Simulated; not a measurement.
**C6H15B: a spread of methods and bases**

How do the results and run time of C6H15B respond when the settings are drawn wide?

Method: the settings change from run to run; program: unnamed code, Gaussian basis.

1 further run of the same task is left out (it didn't finish). Runs told in other sessions of the task aren't counted.

## Step 1: The relaxed structure

The structure was relaxed beforehand with PBE0-D4 in a triple-zeta def2 set.

22 atoms, charge 0, spin multiplicity 1.

Atoms are counted from 1 here; the program's logs count them from 0.

Bond lengths: C1–C2 1.522 Å, C1–H8 1.093 Å, C1–H9 1.093 Å, C1–H10 1.093 Å, C2–B3 1.571 Å, C2–H11 1.103 Å, C2–H12 1.099 Å, B3–C4 1.573 Å, B3–C6 1.572 Å, C4–C5 1.537 Å, C4–H13 1.095 Å, C4–H14 1.096 Å, C5–H15 1.093 Å, C5–H16 1.094 Å, C5–H17 1.094 Å, C6–C7 1.539 Å, C6–H18 1.095 Å, C6–H19 1.095 Å and more. Angles: C2–C1–H8 111.5°, C2–C1–H9 112.1°, C2–C1–H10 111.3°, H8–C1–H9 107.4°, H8–C1–H10 107.0°, H9–C1–H10 107.3°, C1–C2–B3 118.9°, C1–C2–H11 109.9°, C1–C2–H12 110.7°, B3–C2–H11 104.2°, B3–C2–H12 108.8°, H11–C2–H12 102.9°, C2–B3–C4 118.8°, C2–B3–C6 121.9°, C4–B3–C6 119.2°, B3–C4–C5 108.0°, B3–C4–H13 112.5°, B3–C4–H14 111.4° and more.

## Step 2: revPBE0/6-31++G**

Options: charge +1, multiplicity 2, atoms shaken by 0.15 Å.

Input file in.yaml:

```yaml
crystal:
  periodic: [false, false, false]
  atoms:
    - {symbol: C, position_ang: [2.181339, 0.151244, 1.186527]}
    - {symbol: C, position_ang: [1.182818, -0.688905, 0.774608]}
    - {symbol: B, position_ang: [-0.165238, -0.308904, -0.248653]}
    - {symbol: C, position_ang: [-1.396789, -1.240872, -0.528669]}
    - {symbol: C, position_ang: [-2.239275, -1.261293, 0.681746]}
    - {symbol: C, position_ang: [-0.108089, 1.251166, -0.533216]}
    - {symbol: C, position_ang: [0.528610, 1.498894, -1.723898]}
    - {symbol: H, position_ang: [2.487959, 0.660807, 0.551028]}
    - {symbol: H, position_ang: [3.105534, -0.192227, 1.653538]}
    - {symbol: H, position_ang: [1.694180, 0.879835, 1.992132]}
    - {symbol: H, position_ang: [1.761195, -1.422087, -0.060900]}
    - {symbol: H, position_ang: [0.764295, -1.528385, 1.140066]}
    - {symbol: H, position_ang: [-0.889757, -2.426125, -0.376208]}
    - {symbol: H, position_ang: [-2.056817, -0.922263, -1.254985]}
    - {symbol: H, position_ang: [-3.152581, -1.661662, 0.363568]}
    - {symbol: H, position_ang: [-2.812434, 0.061608, 0.688523]}
    - {symbol: H, position_ang: [-2.002526, -1.313072, 1.390125]}
    - {symbol: H, position_ang: [-1.238430, 1.433122, -0.677442]}
    - {symbol: H, position_ang: [0.498816, 1.914552, 0.384127]}
    - {symbol: H, position_ang: [0.142551, 0.806705, -2.609543]}
    - {symbol: H, position_ang: [1.560328, 1.011530, -1.939648]}
    - {symbol: H, position_ang: [0.474399, 2.821333, -2.078017]}
basis:
  gaussian: {orbitals: "6-31++G**"}
total_charge: 1
magnetization: {spin_polarized: true, initial_magnetization: 1}
hamiltonian: {xc: {name: revPBE0}}
output: {forces: true}
```

The run is started by

```bash
$ dft run in.yaml --threads 2 --pin off --events-out ev --progress --plain --max-ram 22528MiB --backend cpu
```

What it wrote:

```text
Functional definition: revPBE0
  name "revPBE0"
  cite "Zhang & Yang, Phys. Rev. Lett. 80, 890 (1998) doi:10.1103/PhysRevLett.80.890"
  cite "Adamo & Barone, J. Chem. Phys. 110, 6158 (1999) doi:10.1063/1.478522"
  cite "Perdew, Burke & Ernzerhof, Phys. Rev. Lett. 77, 3865 (1996) doi:10.1103/PhysRevLett.77.3865"
  parameter a = 0.25
  parameter kappa = 1.245
  parameter beta = 0.06672455060314922
  exchange = (1 - a)*pbe_x(kappa = kappa, mu = beta*pi^2/3) + a*exact_x
  correlation = pbe_c(beta = beta)
2028 factors; integrals over basis functions are off by at most 1.2e-3 eV
mean field evaluation 1: about -7085.9583 eV, gradient 8.2e1 eV
mean field evaluation 2: about -7062.8111 eV, gradient 1.0e2 eV
mean field evaluation 4: about -7119.6734 eV, gradient 1.1e1 eV
mean field evaluation 8: about -7120.6310 eV, gradient 4.7e-1 eV
mean field evaluation 16: about -7120.6346 eV, gradient 5.2e-3 eV
mean field -7120.63462669 eV, -261.6784959914 hartree, gradient 6.5e-5 eV, S^2 0.754696; 2 other end points of the search recorded, 0 dependent functions left out
the calculation of the forces begins
reference -7120.63473586 eV, -261.6785000032 hartree; 28, 27 occupied and 195, 196 virtual orbitals, 2028 factors
Total energy: -7120.63473586 eV, -261.6785000032 hartree
Atom 0 at     2.181339     0.151244     1.186527 Å, force    -3.631191    -2.717351    14.611664 eV/Å
Atom 1 at     1.182818    -0.688905     0.774608 Å, force    -0.471399    -3.348454    -7.657705 eV/Å
Atom 2 at    -0.165238    -0.308904    -0.248653 Å, force     0.313176    -1.391922     1.365183 eV/Å
Atom 3 at    -1.396789    -1.240872    -0.528669 Å, force     5.161490    -3.075760     2.971104 eV/Å
Atom 4 at    -2.239275    -1.261293     0.681746 Å, force   -13.834186     8.940103   -32.591022 eV/Å
Atom 5 at    -0.108089     1.251166    -0.533216 Å, force    -0.923060     2.701785     5.697555 eV/Å
Atom 6 at     0.528610     1.498894    -1.723898 Å, force     3.041675     0.585344    -8.354060 eV/Å
Atom 7 at     2.487959     0.660807     0.551028 Å, force     5.023827     8.789455   -11.212129 eV/Å
Atom 8 at     3.105534    -0.192227     1.653538 Å, force    -0.216957    -0.925297     0.417672 eV/Å
Atom 9 at     1.694180     0.879835     1.992132 Å, force     1.339136    -1.128850    -1.159102 eV/Å
Atom 10 at     1.761195    -1.422087    -0.060900 Å, force    -1.442444     1.800010     0.615280 eV/Å
Atom 11 at     0.764295    -1.528385     1.140066 Å, force    -1.829856    -2.481954     3.445797 eV/Å
Atom 12 at    -0.889757    -2.426125    -0.376208 Å, force    -1.476659     2.855327    -1.819788 eV/Å
Atom 13 at    -2.056817    -0.922263    -1.254985 Å, force    -0.810494    -0.305946    -2.710781 eV/Å
Atom 14 at    -3.152581    -1.661662     0.363568 Å, force    -1.363828    -1.423755     0.462657 eV/Å
Atom 15 at    -2.812434     0.061608     0.688523 Å, force     1.578450    -3.328364     0.328509 eV/Å
Atom 16 at    -2.002526    -1.313072     1.390125 Å, force    11.530990    -3.410290    33.501737 eV/Å
Atom 17 at    -1.238430     1.433122    -0.677442 Å, force     1.154406    -0.038087     0.955398 eV/Å
Atom 18 at     0.498816     1.914552     0.384127 Å, force    -2.446768    -1.942457    -2.306654 eV/Å
Atom 19 at     0.142551     0.806705    -2.609543 Å, force    -0.537772     2.042820     1.238143 eV/Å
Atom 20 at     1.560328     1.011530    -1.939648 Å, force    -0.560347     1.919599     1.278373 eV/Å
Atom 21 at     0.474399     2.821333    -2.078017 Å, force     0.401812    -4.115957     0.922171 eV/Å
Dipole moment:     0.179519     0.032549    -0.152359 e Å
```

Run time: 16 s. Hardware: 2 threads of AMD EPYC 7R13, shared host.

Largest force 36.517 eV/Å, ⟨S²⟩ 0.755.

## Step 3: rPW86-PBE/def2-SVP

This run has D3(BJ) dispersion, relativity set to scalar.

Input file in.yaml:

```yaml
crystal:
  periodic: [false, false, false]
  atoms:
    - {symbol: C, position_ang: [2.160456, 0.234704, 1.280789]}
    - {symbol: C, position_ang: [1.187497, -0.754628, 0.655189]}
    - {symbol: B, position_ang: [-0.106659, -0.205685, -0.045699]}
    - {symbol: C, position_ang: [-1.261501, -1.213693, -0.400453]}
    - {symbol: C, position_ang: [-2.311642, -1.145566, 0.719732]}
    - {symbol: C, position_ang: [-0.258258, 1.307071, -0.444686]}
    - {symbol: C, position_ang: [0.431372, 1.496926, -1.806808]}
    - {symbol: H, position_ang: [2.509870, 0.969940, 0.551179]}
    - {symbol: H, position_ang: [3.043282, -0.260962, 1.692744]}
    - {symbol: H, position_ang: [1.690040, 0.791863, 2.095509]}
    - {symbol: H, position_ang: [1.696436, -1.336327, -0.132247]}
    - {symbol: H, position_ang: [0.897007, -1.526135, 1.381491]}
    - {symbol: H, position_ang: [-0.904579, -2.245339, -0.490529]}
    - {symbol: H, position_ang: [-1.745668, -0.950002, -1.348020]}
    - {symbol: H, position_ang: [-3.149441, -1.818630, 0.522658]}
    - {symbol: H, position_ang: [-2.719269, -0.136465, 0.826200]}
    - {symbol: H, position_ang: [-1.885463, -1.429716, 1.686225]}
    - {symbol: H, position_ang: [-1.309232, 1.600496, -0.540156]}
    - {symbol: H, position_ang: [0.205850, 1.982738, 0.280881]}
    - {symbol: H, position_ang: [-0.011632, 0.854522, -2.573141]}
    - {symbol: H, position_ang: [1.496761, 1.256182, -1.755407]}
    - {symbol: H, position_ang: [0.344785, 2.528727, -2.155472]}
basis:
  gaussian: {orbitals: def2-SVP}
hamiltonian: {xc: {name: rPW86-PBE}, dispersion: d3bj, pseudopotentials: {relativity: scalar}}
output: {forces: true}
```

Launched as before.

What it wrote:

```text
Functional definition: rPW86-PBE
  name "rPW86-PBE"
  cite "Murray, Lee & Langreth, J. Chem. Theory Comput. 5, 2754 (2009) doi:10.1021/ct900365q"
  cite "Perdew, Burke & Ernzerhof, Phys. Rev. Lett. 77, 3865 (1996) doi:10.1103/PhysRevLett.77.3865"
  parent pbe
  exchange = rpw86_x
  correlation = pbe_c
1972 factors; their error is unknown
mean field evaluation 1: about -7132.7265 eV, gradient 9.8e1 eV
mean field evaluation 2: about -7098.1491 eV, gradient 1.5e2 eV
mean field evaluation 4: about -7157.6140 eV, gradient 4.4e0 eV
mean field evaluation 8: about -7157.6644 eV, gradient 3.0e-1 eV
mean field evaluation 16: about -7157.5847 eV, gradient 2.4e-3 eV
mean field -7157.58467864 eV, -263.0363853548 hartree, gradient 3.3e-5 eV, S^2 0.000000; 0 other end points of the search recorded, 0 dependent functions left out
the calculation of the forces begins
reference -7157.58480657 eV, -263.0363900561 hartree; 28, 28 occupied and 145, 145 virtual orbitals, 1972 factors
Total energy: -7158.09001772 eV, -263.0549562235 hartree
Relativity: scalar
Atom 0 at     2.160456     0.234704     1.280789 Å, force    -0.061874    -0.127957    -0.042276 eV/Å
Atom 1 at     1.187497    -0.754628     0.655189 Å, force    -0.093655     0.242116     0.012038 eV/Å
Atom 2 at    -0.106659    -0.205685    -0.045699 Å, force    -0.011298    -0.025066    -0.010680 eV/Å
Atom 3 at    -1.261501    -1.213693    -0.400453 Å, force     0.111560     0.127576     0.072779 eV/Å
Atom 4 at    -2.311642    -1.145566     0.719732 Å, force     0.110736    -0.019205    -0.126868 eV/Å
Atom 5 at    -0.258258     1.307071    -0.444686 Å, force     0.030066    -0.192040     0.022195 eV/Å
Atom 6 at     0.431372     1.496926    -1.806808 Å, force    -0.080679    -0.010395     0.148098 eV/Å
Atom 7 at     2.509870     0.969940     0.551179 Å, force     0.174087     0.337929    -0.308892 eV/Å
Atom 8 at     3.043282    -0.260962     1.692744 Å, force     0.412681    -0.180503     0.194441 eV/Å
Atom 9 at     1.690040     0.791863     2.095509 Å, force    -0.190901     0.264314     0.359322 eV/Å
Atom 10 at     1.696436    -1.336327    -0.132247 Å, force     0.178000    -0.261684    -0.333424 eV/Å
Atom 11 at     0.897007    -1.526135     1.381491 Å, force    -0.131255    -0.351996     0.283098 eV/Å
Atom 12 at    -0.904579    -2.245339    -0.490529 Å, force     0.159836    -0.446387    -0.048818 eV/Å
Atom 13 at    -1.745668    -0.950002    -1.348020 Å, force    -0.198120     0.111542    -0.414614 eV/Å
Atom 14 at    -3.149441    -1.818630     0.522658 Å, force    -0.403696    -0.297349    -0.054659 eV/Å
Atom 15 at    -2.719269    -0.136465     0.826200 Å, force    -0.196648     0.440087     0.070197 eV/Å
Atom 16 at    -1.885463    -1.429716     1.686225 Å, force     0.165278    -0.120348     0.439653 eV/Å
Atom 17 at    -1.309232     1.600496    -0.540156 Å, force    -0.451732     0.128728    -0.031588 eV/Å
Atom 18 at     0.205850     1.982738     0.280881 Å, force     0.191261     0.292972     0.320685 eV/Å
Atom 19 at    -0.011632     0.854522    -2.573141 Å, force    -0.175681    -0.275728    -0.352772 eV/Å
Atom 20 at     1.496761     1.256182    -1.755407 Å, force     0.477695    -0.101051    -0.002957 eV/Å
Atom 21 at     0.344785     2.528727    -2.155472 Å, force    -0.015661     0.464447    -0.194958 eV/Å
Dipole moment:    -0.002589    -0.013353    -0.020473 e Å
```

Wall time 8 s (2 threads of AMD EPYC 7R13, shared host).

Largest force 0.504 eV/Å, dipole 0.12 D.

## Step 4: wB97X/aug-cc-pVDZ

in.yaml: that of step 3 with these lines changed.

```diff
@@ -26,4 +26,3 @@
 basis:
-  gaussian: {orbitals: def2-SVP}
-hamiltonian: {xc: {name: rPW86-PBE}, dispersion: d3bj, pseudopotentials: {relativity: scalar}}
-output: {forces: true}
+  gaussian: {orbitals: aug-cc-pVDZ}
+hamiltonian: {xc: {name: wB97X}}
```

The run is started by

```bash
$ dft run in.yaml --threads 2 --pin off --events-out ev --progress --plain --max-ram 22528MiB --backend cuda --devices 0, --max-vram 18GiB
```

What it wrote:

```text
Functional definition: wB97X
  name "wB97X"
  cite "Chai & Head-Gordon, J. Chem. Phys. 128, 084106 (2008) doi:10.1063/1.2834918"
  cite "Becke, J. Chem. Phys. 107, 8554 (1997) doi:10.1063/1.475007"
  parameter omega = 0.3/bohr
  parameter cx = 0.157706
  parameter cx1 = 0.726479
  parameter cx2 = 1.04760
  parameter cx3 = -5.70635
  parameter cx4 = 13.2794
  parameter css1 = -4.33879
  parameter css2 = 18.2308
  parameter css3 = -31.7430
  parameter css4 = 17.2901
  parameter cos1 = 2.37031
  parameter cos2 = -11.3995
  parameter cos3 = 6.58405
  parameter cos4 = -3.78132
  # The coefficients of nought are those of the uniform gas.
  exchange = spin_sum(e_x_unif_sr(omega)*poly(b97_u_x, 1 - cx, cx1, cx2, cx3, cx4)) + cx*exact_x_sr(omega)
      + exact_x_lr(omega)
  correlation = spin_sum(e_c_pw_same_spin*poly(b97_u_same, 1, css1, css2, css3, css4))
      + integral(e_c_pw_opposite_spin*poly(b97_u_opposite, 1, cos1, cos2, cos3, cos4))
2571 factors; their error is unknown
1291 factors; integrals over basis functions are off by at most 1.2e-6 eV
mean field evaluation 1: about -7131.4004 eV, gradient 6.8e1 eV
mean field evaluation 2: about -7137.1364 eV, gradient 4.8e1 eV
mean field evaluation 4: about -7142.7033 eV, gradient 8.3e-1 eV
mean field evaluation 8: about -7142.6698 eV, gradient 3.3e-1 eV
mean field evaluation 16: about -7142.6701 eV, gradient 2.6e-5 eV
mean field -7142.67006867 eV, -262.4882835478 hartree, gradient 2.6e-5 eV, S^2 0.000000; 0 other end points of the search recorded, 0 dependent functions left out
reference -7142.66996517 eV, -262.4882797445 hartree; 28, 28 occupied and 268, 268 virtual orbitals, 2571 factors
Total energy: -7142.66996517 eV, -262.4882797445 hartree
```

It took 3.1 s on 1 × H100 (card shared with other runs) with 2 threads of AMD EPYC 7R13, shared host.

## Step 5: r2SCAN0/aug-cc-pVTZ

Set apart from the defaults: atoms shaken by 0.15 Å, D4 dispersion, high accuracy.

Input file in.yaml:

```yaml
crystal:
  periodic: [false, false, false]
  atoms:
    - {symbol: C, position_ang: [2.150654, 0.361805, 1.428000]}
    - {symbol: C, position_ang: [1.194778, -0.759883, 0.457742]}
    - {symbol: B, position_ang: [-0.134843, -0.105879, -0.213777]}
    - {symbol: C, position_ang: [-1.437768, -1.474603, -0.384706]}
    - {symbol: C, position_ang: [-2.330754, -1.284562, 0.893379]}
    - {symbol: C, position_ang: [-0.194063, 1.398937, -0.510684]}
    - {symbol: C, position_ang: [0.251790, 1.363879, -1.727072]}
    - {symbol: H, position_ang: [2.762600, 1.044275, 0.319306]}
    - {symbol: H, position_ang: [3.022144, -0.363301, 1.636763]}
    - {symbol: H, position_ang: [1.664585, 0.769437, 1.892384]}
    - {symbol: H, position_ang: [1.649656, -1.159279, -0.103052]}
    - {symbol: H, position_ang: [0.795002, -1.438778, 1.155819]}
    - {symbol: H, position_ang: [-0.909875, -2.149781, -0.503160]}
    - {symbol: H, position_ang: [-1.712355, -1.006424, -1.203221]}
    - {symbol: H, position_ang: [-3.336642, -1.781893, 0.395384]}
    - {symbol: H, position_ang: [-2.729354, -0.115387, 0.735793]}
    - {symbol: H, position_ang: [-1.891553, -1.183894, 1.951151]}
    - {symbol: H, position_ang: [-1.271463, 1.754177, -0.583862]}
    - {symbol: H, position_ang: [0.187111, 1.960596, 0.384453]}
    - {symbol: H, position_ang: [0.196761, 0.927386, -2.309193]}
    - {symbol: H, position_ang: [1.521290, 1.467672, -1.845395]}
    - {symbol: H, position_ang: [0.272418, 2.596546, -2.196975]}
basis:
  gaussian: {orbitals: aug-cc-pVTZ}
hamiltonian: {xc: {name: r2SCAN0}, dispersion: d4}
accuracy: high
```

Launched as before.

What it wrote:

```text
Functional definition: r2SCAN0
  name "r2SCAN0"
  cite "Bursch, Neugebauer, Ehlert & Grimme, J. Chem. Phys. 156, 134105 (2022) doi:10.1063/5.0086040"
  cite "Furness, Kaplan, Ning, Perdew & Sun, J. Phys. Chem. Lett. 11, 8208 (2020) doi:10.1021/acs.jpclett.0c02405"
  cite "Furness, Kaplan, Ning, Perdew & Sun, J. Phys. Chem. Lett. 11, 9248 (2020) doi:10.1021/acs.jpclett.0c03077"
  parent r2scan
  parameter a = 0.25
  parameter k0 = 0.174
  parameter k1 = 0.065
  parameter a1 = 4.9479
  exchange = (1 - a)*r2scan_x(k0 = k0, k1 = k1, a1 = a1) + a*exact_x
  correlation = r2scan_c
9752 factors; integrals over basis functions are off by at most 1.4e-8 eV
mean field evaluation 1: about -7094.6579 eV, gradient 1.1e2 eV
mean field evaluation 2: about -7082.5780 eV, gradient 1.2e2 eV
mean field evaluation 4: about -7121.5020 eV, gradient 7.2e0 eV
mean field evaluation 8: about -7121.9250 eV, gradient 4.8e-1 eV
mean field evaluation 16: about -7121.9256 eV, gradient 2.8e-4 eV
mean field -7121.92557565 eV, -261.7259374904 hartree, gradient 6.2e-8 eV, S^2 0.000000; 0 other end points of the search recorded, 0 dependent functions left out
reference -7121.92557777 eV, -261.7259375685 hartree; 28, 28 occupied and 639, 639 virtual orbitals, 9752 factors
Total energy: -7122.08063507 eV, -261.7316358194 hartree
```

It took 31 s on 1 × H100 (card shared with other runs) with 2 threads of AMD EPYC 7R13, shared host; peak host memory 2.9 GiB.

(Continued in part 2 of 2.)
